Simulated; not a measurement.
# CH2GeNO radical: a few dozen steps of dynamics

What does CH2GeNO radical do in its first 50 fs at constant energy, with the temperature set to 1500 K?

Program: an electronic-structure code, Gaussian basis. Level of theory: BLYP/6-31G*. These are calculated values, not measurements.

## 1. The geometry

An earlier PBE0-D4 in a triple-zeta def2 set relaxation fixed the geometry.

6 atoms, charge 0, spin multiplicity 2.

Atoms are counted from 1 here; the program's logs count them from 0.

Bond lengths: O1–C2 1.166 Å, C2–N3 1.200 Å, N3–Ge4 1.832 Å, Ge4–H5 1.542 Å, Ge4–H6 1.546 Å. Angles: O1–C2–N3 176.6°, C2–N3–Ge4 145.0°, N3–Ge4–H5 105.3°, N3–Ge4–H6 107.0°, H5–Ge4–H6 112.4°.

## 2. The run

in.yaml

```yaml
crystal:
  periodic: [false, false, false]
  atoms:
    - {symbol: O, position_ang: [1.357122, -2.072673, 1.314988]}
    - {symbol: C, position_ang: [0.895311, -1.238797, 0.643282]}
    - {symbol: N, position_ang: [0.480127, -0.380200, -0.084302]}
    - {symbol: Ge, position_ang: [-0.969132, 0.657503, -0.505953]}
    - {symbol: H, position_ang: [-0.705024, 1.161326, -1.939308]}
    - {symbol: H, position_ang: [-1.016304, 1.808742, 0.525193]}
basis:
  gaussian: {orbitals: "6-31G*"}
magnetization: {spin_polarized: true, initial_magnetization: 1}
hamiltonian: {xc: {name: BLYP}}
md: {timestep: 1 fs, n_steps: 50, ensemble: nve, temperature: 1500, initial_velocities: maxwell_boltzmann, seed: 879}
```

Launch:

```sh
$ dft run in.yaml --threads 4 --pin off --events-out ev --progress --plain --max-ram 10444MiB
```

Standard output, shortened:

```text
Functional definition: BLYP
  name "BLYP"
  cite "Becke, Phys. Rev. A 38, 3098 (1988) doi:10.1103/PhysRevA.38.3098"
  cite "Lee, Yang & Parr, Phys. Rev. B 37, 785 (1988) doi:10.1103/PhysRevB.37.785"
[...]
921 factors; their error is unknown
[...]
mean field -61116.94429881 eV, -2246.0062764285 hartree, gradient 2.3e-5 eV, S^2 0.750774; 0 other end points of the search recorded, 0 dependent functions left out
[...]
reference -61116.94457907 eV, -2246.0062867278 hartree; 28, 27 occupied and 56, 57 virtual orbitals, 921 factors
md step     0: t =     0.00 fs  T =  1500.0 K  F+E_penalty+E_count = -61116.94429881 eV  E_kin = 0.775560 eV  conserved = -61116.16873882 eV  (31 SCF iters)
[...]
md step    12: t =    12.00 fs  T =   311.7 K  F+E_penalty+E_count = -61116.31762367 eV  E_kin = 0.161180 eV  conserved = -61116.15644333 eV  (36 SCF iters)
[...]
md step    24: t =    24.00 fs  T =  1414.9 K  F+E_penalty+E_count = -61116.89966272 eV  E_kin = 0.731543 eV  conserved = -61116.16811973 eV  (33 SCF iters)
[...]
md step    36: t =    36.00 fs  T =  1108.4 K  F+E_penalty+E_count = -61116.74021953 eV  E_kin = 0.573096 eV  conserved = -61116.16712312 eV  (34 SCF iters)
[...]
md step    48: t =    48.00 fs  T =   281.7 K  F+E_penalty+E_count = -61116.30248247 eV  E_kin = 0.145636 eV  conserved = -61116.15684674 eV  (36 SCF iters)
[...]
md step    49: t =    49.00 fs  T =   285.7 K  F+E_penalty+E_count = -61116.30465167 eV  E_kin = 0.147731 eV  conserved = -61116.15692065 eV  (35 SCF iters)
[...]
md step    50: t =    50.00 fs  T =   375.2 K  F+E_penalty+E_count = -61116.35138827 eV  E_kin = 0.194007 eV  conserved = -61116.15738079 eV  (45 SCF iters)
Total energy: -61116.35166897 eV, -2245.9844976836 hartree
Atom 0 at     1.083097    -1.997110     1.375295 Å, force     0.758995    -1.747983     1.363888 eV/Å
Atom 1 at     0.996355    -1.191557     0.530343 Å, force    -1.065274     1.383380    -0.680629 eV/Å
Atom 2 at     0.801705    -0.296679    -0.283860 Å, force    -0.795137     0.854675    -1.034239 eV/Å
Atom 3 at    -0.984200     0.614499    -0.462129 Å, force     0.835406     0.506685    -0.993331 eV/Å
Atom 4 at    -1.215729     1.433761    -2.120196 Å, force     0.488874    -0.867162     1.745218 eV/Å
Atom 5 at    -0.743148     1.712077     0.710014 Å, force    -0.222864    -0.129596    -0.400908 eV/Å
Dipole moment:    -0.359016     0.246675    -0.084141 e Å
```

It took 56 s on 4 threads of Arm Neoverse V1, shared host.

## 3. The trajectory

Every 4 steps, with energies from the start:

```
time (fs)  T (K)  potential (meV)  conserved (meV)  Ge4–H5 (Å)
      0.0   1500              0.0             0.00       1.542
      4.0    854            346.2            11.99       1.390
      8.0    975            279.0             7.31       1.694
     12.0    312            626.7            12.30       1.859
     16.0    988            271.7             7.18       1.702
     20.0    817            364.6            11.44       1.399
     24.0   1415             44.6             0.62       1.543
     28.0    927            306.3            10.15       1.832
     32.0    702            423.7            11.17       1.847
     36.0   1108            204.1             1.62       1.578
     40.0    280            647.4            16.64       1.380
     44.0    876            328.1             5.20       1.661
     48.0    282            641.8            11.89       1.869
```

Positions (Å) and forces (eV/Å) at 50.0 fs:

```xyz
6

O     1.083   -1.997    1.375    0.759   -1.748    1.364
C     0.996   -1.192    0.530   -1.065    1.383   -0.681
N     0.802   -0.297   -0.284   -0.795    0.855   -1.034
Ge   -0.984    0.614   -0.462    0.835    0.507   -0.993
H    -1.216    1.434   -2.120    0.489   -0.867    1.745
H    -0.743    1.712    0.710   -0.223   -0.130   -0.401
```

## 4. Results

```
                              quantity                           value
                                length              50 steps of 1.0 fs
     temperature, first and last frame                     1500, 375 K
              temperature, second half  mean 746 K, from 280 to 1423 K
                swing of the potential                         647 meV
largest change of the conserved energy                       17.81 meV
                       range of Ge4–H5                1.372 to 1.879 Å
```

What this shows: The temperature starts at 1500 K and ranges from 280 to 1500 K; in so small a system it swings widely. The conserved energy moves by 17.81 meV, 2.8 % of the potential's swing, so the step is short enough for this stretch. Ge4–H5 swings most, by 0.51 Å; no bond breaks. A run of 50 fs gives no averages.
